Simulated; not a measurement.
# C3H10FHfNO: single points with varied inputs, part 2 of 2

Gaussian basis; the settings change from run to run. Earlier steps stand in the parts before.

### 7 B3LYP5/def2-mTZVP

This run has unrestricted orbitals, a point charge of -1.00 e beside it.

in.yaml reads:

```yaml
crystal:
  periodic: [false, false, false]
  atoms:
    - {symbol: C, position_ang: [0.874566, -1.560425, -1.064954]}
    - {symbol: N, position_ang: [0.655293, -0.217937, -0.588167]}
    - {symbol: C, position_ang: [0.890020, 0.781358, -1.605369]}
    - {symbol: Hf, position_ang: [0.067029, 0.386834, 1.248341]}
    - {symbol: C, position_ang: [-2.089562, 0.893027, 0.984751]}
    - {symbol: O, position_ang: [0.156029, -1.094157, 2.474933]}
    - {symbol: F, position_ang: [0.925267, 2.045823, 1.715236]}
    - {symbol: H, position_ang: [0.697835, -2.287081, -0.268532]}
    - {symbol: H, position_ang: [0.202629, -1.805919, -1.899812]}
    - {symbol: H, position_ang: [1.904981, -1.698848, -1.423402]}
    - {symbol: H, position_ang: [0.213107, 0.654072, -2.461837]}
    - {symbol: H, position_ang: [1.920822, 0.740904, -1.985217]}
    - {symbol: H, position_ang: [0.731185, 1.792122, -1.211956]}
    - {symbol: H, position_ang: [-2.529241, 1.290758, 1.907519]}
    - {symbol: H, position_ang: [-2.231055, 1.650266, 0.204744]}
    - {symbol: H, position_ang: [-2.676794, 0.015007, 0.694672]}
    - {symbol: H, position_ang: [0.287897, -1.585794, 3.279060]}
basis:
  gaussian: {orbitals: def2-mTZVP, point_charges: [{charge: -1.00, position_ang: [4.823, -0.711, -0.822]}]}
magnetization: {spin_polarized: true, initial_magnetization: 0}
hamiltonian: {xc: {name: B3LYP5}}
```

Started as:

```console
$ dft run in.yaml --threads 2 --pin off --events-out ev --progress --plain --max-ram 22528MiB --backend cpu
```

The program printed, cut to the lines that bear on the results:

```text
Functional definition: B3LYP5
  name "B3LYP5"
  cite "Stephens, Devlin, Chabalowski & Frisch, J. Phys. Chem. 98, 11623 (1994) doi:10.1021/j100096a001"
  cite "Becke, Phys. Rev. A 38, 3098 (1988) doi:10.1103/PhysRevA.38.3098"
  cite "Lee, Yang & Parr, Phys. Rev. B 37, 785 (1988) doi:10.1103/PhysRevB.37.785"
  cite "Vosko, Wilk & Nusair, Can. J. Phys. 58, 1200 (1980) doi:10.1139/p80-159"
[...]
1782 factors; their error is unknown
[...]
mean field -10837.39571720 eV, -398.2669467563 hartree, gradient 2.4e-5 eV, S^2 0.000000; 0 other end points of the search recorded, 0 dependent functions left out
reference -10837.39606611 eV, -398.2669595786 hartree; 32, 32 occupied and 153, 153 virtual orbitals, 1782 factors
Total energy: -10837.39606611 eV, -398.2669595786 hartree
```

Run time: 13 s. Hardware: 2 threads of AMD EPYC 7R13, shared host; peak memory 0.89 GiB.

⟨S²⟩ 0.000.

### 8 B97M-V/def2-TZVP

This run has density fitting with def2-universal-jkfit, finite nuclei, high accuracy.

in.yaml, as its differences from that of step 7:

```diff
@@ -21,4 +21,4 @@
 basis:
-  gaussian: {orbitals: def2-mTZVP, point_charges: [{charge: -1.00, position_ang: [4.823, -0.711, -0.822]}]}
-magnetization: {spin_polarized: true, initial_magnetization: 0}
-hamiltonian: {xc: {name: B3LYP5}}
+  gaussian: {orbitals: def2-TZVP, fitting: {mean_field: def2-universal-jkfit}, nuclear_model: gaussian}
+hamiltonian: {xc: {name: B97M-V}}
+accuracy: high
```

Started as:

```console
$ dft run in.yaml --threads 2 --pin off --events-out ev --progress --plain --max-ram 22528MiB --backend cuda --devices 0, --max-vram 18GiB
```

The program printed, cut to the lines that bear on the results:

```text
Functional definition: B97M-V
  name "B97M-V"
  cite "Mardirossian & Head-Gordon, J. Chem. Phys. 142, 074111 (2015) doi:10.1063/1.4907719"
  cite "Becke, J. Chem. Phys. 107, 8554 (1997) doi:10.1063/1.475007"
  cite "Vydrov & Van Voorhis, J. Chem. Phys. 133, 244103 (2010) doi:10.1063/1.3521275"
  # Of w^i u^j: cxij and so on, Table III.
[...]
  gx(w, u) = cx00 + cx01*u + cx02*u^2 + (cx10 + cx11*u)*w
  gss(w, u) = css00 + css02*u^2 + css10*w + (css32*w^3 + css42*w^4)*u^2
  gos(w, u) = cos00 + cos01*u + cos03*u^3 + cos10*w + cos32*w^3*u^2
[...]
      + integral(e_c_pw_mod_opposite_spin*gos(b97_w_opposite, b97_u_opposite)) + vv10(b, c)
863 factors; integrals over basis functions are off by at most 1.6e0 eV
[...]
mean field -10842.38491405 eV, -398.4502963588 hartree, gradient 7.2e-8 eV, S^2 0.000000; 0 other end points of the search recorded, 0 dependent functions left out
reference -10842.38492314 eV, -398.4502966929 hartree; 32, 32 occupied and 254, 254 virtual orbitals, 863 factors
Total energy: -10842.38492314 eV, -398.4502966929 hartree
```

Wall time 11 s (1 × H100 (card shared with other runs) with 2 threads of AMD EPYC 7R13, shared host); peak host memory 1.4 GiB.

### 9 B97/def2-TZVPD

Set apart from the defaults: charge -1, multiplicity 2.

in.yaml, as its differences from that of step 8:

```diff
@@ -21,4 +21,5 @@
 basis:
-  gaussian: {orbitals: def2-TZVP, fitting: {mean_field: def2-universal-jkfit}, nuclear_model: gaussian}
-hamiltonian: {xc: {name: B97M-V}}
-accuracy: high
+  gaussian: {orbitals: def2-TZVPD}
+total_charge: -1
+magnetization: {spin_polarized: true, initial_magnetization: 1}
+hamiltonian: {xc: {name: B97}}
```

Launched as before.

The program printed, cut to the lines that bear on the results:

```text
Functional definition: B97
  name "B97"
  cite "Becke, J. Chem. Phys. 107, 8554 (1997) doi:10.1063/1.475007"
[...]
      + integral(e_c_pw_opposite_spin*poly(b97_u_opposite, cos0, cos1, cos2))
2008 factors; their error is unknown
[...]
mean field -10840.24277413 eV, -398.3715741688 hartree, gradient 1.3e-5 eV, S^2 0.750477; 10 other end points of the search recorded, 0 dependent functions left out
reference -10840.24286078 eV, -398.3715773532 hartree; 33, 32 occupied and 328, 329 virtual orbitals, 2008 factors
Total energy: -10840.24286078 eV, -398.3715773532 hartree
```

It took 20 s on 1 × H100 (card shared with other runs) with 2 threads of AMD EPYC 7R13, shared host; peak host memory 1.2 GiB.

⟨S²⟩ 0.750.

### 10 LC-wPBE/ANO-RCC-VTZP

This run has coordinates scaled by 0.92, a grid of angular degree 47.

in.yaml reads:

```yaml
crystal:
  periodic: [false, false, false]
  atoms:
    - {symbol: C, position_ang: [0.804600, -1.435591, -0.979757]}
    - {symbol: N, position_ang: [0.602870, -0.200502, -0.541114]}
    - {symbol: C, position_ang: [0.818819, 0.718849, -1.476939]}
    - {symbol: Hf, position_ang: [0.061667, 0.355888, 1.148474]}
    - {symbol: C, position_ang: [-1.922397, 0.821585, 0.905971]}
    - {symbol: O, position_ang: [0.143547, -1.006624, 2.276939]}
    - {symbol: F, position_ang: [0.851246, 1.882157, 1.578017]}
    - {symbol: H, position_ang: [0.642008, -2.104115, -0.247050]}
    - {symbol: H, position_ang: [0.186419, -1.661446, -1.747827]}
    - {symbol: H, position_ang: [1.752583, -1.562940, -1.309530]}
    - {symbol: H, position_ang: [0.196058, 0.601747, -2.264890]}
    - {symbol: H, position_ang: [1.767156, 0.681631, -1.826400]}
    - {symbol: H, position_ang: [0.672690, 1.648752, -1.115000]}
    - {symbol: H, position_ang: [-2.326901, 1.187497, 1.754918]}
    - {symbol: H, position_ang: [-2.052571, 1.518244, 0.188364]}
    - {symbol: H, position_ang: [-2.462650, 0.013807, 0.639099]}
    - {symbol: H, position_ang: [0.264865, -1.458931, 3.016735]}
basis:
  gaussian: {orbitals: ANO-RCC-VTZP, final_grid: {core_spheres: 20, valence_spheres: 16, degree: 47}}
hamiltonian: {xc: {name: LC-wPBE}}
output: {forces: true}
```

Launched as before.

The program printed, cut to the lines that bear on the results:

```text
Functional definition: LC-wPBE
  name "LC-wPBE"
  cite "Vydrov & Scuseria, J. Chem. Phys. 125, 234109 (2006) doi:10.1063/1.2409292"
  cite "Heyd & Scuseria, J. Chem. Phys. 120, 7274 (2004) doi:10.1063/1.1668634"
  cite "Ernzerhof & Perdew, J. Chem. Phys. 109, 3313 (1998) doi:10.1063/1.476928"
  cite "Perdew, Burke & Ernzerhof, Phys. Rev. Lett. 77, 3865 (1996) doi:10.1103/PhysRevLett.77.3865"
  parent pbe
[...]
2840 factors; their error is unknown
909 factors; integrals over basis functions are off by at most 1.5e-5 eV
[...]
mean field -419881.85357162 eV, -15430.3735126147 hartree, gradient 1.9e-5 eV, S^2 0.000000; 0 other end points of the search recorded, 0 dependent functions left out
[...]
reference -419881.85357164 eV, -15430.3735126153 hartree; 62, 62 occupied and 362, 362 virtual orbitals, 2840 factors
Total energy: -419881.85357164 eV, -15430.3735126153 hartree
[...]
Atom 7 at     0.642008    -2.104115    -0.247050 Å, force    -0.549776    -2.740738     2.557761 eV/Å
Atom 8 at     0.186419    -1.661446    -1.747827 Å, force    -2.194239    -0.995060    -2.833361 eV/Å
Atom 9 at     1.752583    -1.562940    -1.309530 Å, force     3.442832    -0.639367    -1.255299 eV/Å
Atom 10 at     0.196058     0.601747    -2.264890 Å, force    -2.214828    -0.295303    -2.976215 eV/Å
Atom 11 at     1.767156     0.681631    -1.826400 Å, force     3.453092    -0.008412    -1.395777 eV/Å
Atom 12 at     0.672690     1.648752    -1.115000 Å, force    -0.489582     3.564052     1.074056 eV/Å
Atom 13 at    -2.326901     1.187497     1.754918 Å, force    -1.449628     1.306742     3.032879 eV/Å
Atom 14 at    -2.052571     1.518244     0.188364 Å, force    -0.473587     2.497896    -2.568379 eV/Å
Atom 15 at    -2.462650     0.013807     0.639099 Å, force    -1.959448    -2.898625    -0.957837 eV/Å
Atom 16 at     0.264865    -1.458931     3.016735 Å, force     0.738243    -3.055556     4.698183 eV/Å
Dipole moment:     0.145506    -0.382456     0.017985 e Å
```

It took 31 s on 1 × H100 (card shared with other runs) with 2 threads of AMD EPYC 7R13, shared host; peak host memory 2.1 GiB.

Largest force 5.746 eV/Å, dipole 1.97 D.

### 11 All runs side by side

```
               level  charge  multiplicity               geometry  functions  energy (eV)   time
   PBE0/ANO-RCC-VTZP       0             1                relaxed        424  -419879.093   15 s
  revPBE0/def2-TZVPD       1             2                relaxed        361   -10832.245   17 s
 CAM-B3LYP/def2-TZVP       0             1  relaxed, point charge        286   -10839.071   12 s
    HSE06/def2-TZVPP       0             1                relaxed        382   -10832.697  3.9 s
 r2SCAN/ANO-RCC-VTZP       0             1                relaxed        424  -419893.847   20 s
   B3LYP5/def2-mTZVP       0             1  relaxed, point charge        185   -10837.396   13 s
    B97M-V/def2-TZVP       0             1                relaxed        286   -10842.385   11 s
      B97/def2-TZVPD      -1             2                relaxed        361   -10840.243   20 s
LC-wPBE/ANO-RCC-VTZP       0             1                 scaled        424  -419881.854   31 s
```

### 12 Summary of results

The summary covers parts 1 to 2.

| quantity | value |
| --- | --- |
| runs | 9 |
| quickest | HSE06/def2-TZVPP, 3.9 s |
| slowest | LC-wPBE/ANO-RCC-VTZP, 31 s |
| spread of total energies, same state and geometry | 409061.2 eV |
| dipole, same state and geometry | 2.13 to 2.13 D |

What this shows: LC-wPBE/ANO-RCC-VTZP took 8 times as long as HSE06/def2-TZVPP. The jobs differ in tasks and options as well as level. Total energies at one charge and spin differ by 409061 eV between levels, so only differences within one level mean anything. Some of these runs are scalar-relativistic and others not, which shifts the totals of all-electron atoms past neon by eV; core potentials, where a basis has them, take the core out of the total altogether. At the PBE0-D4/def2-TZVP geometry and in the same state, runs without warnings or point charges leave forces up to 0.66 eV/Å (r2SCAN/ANO-RCC-VTZP), against 5.7 eV/Å where the atoms were moved.
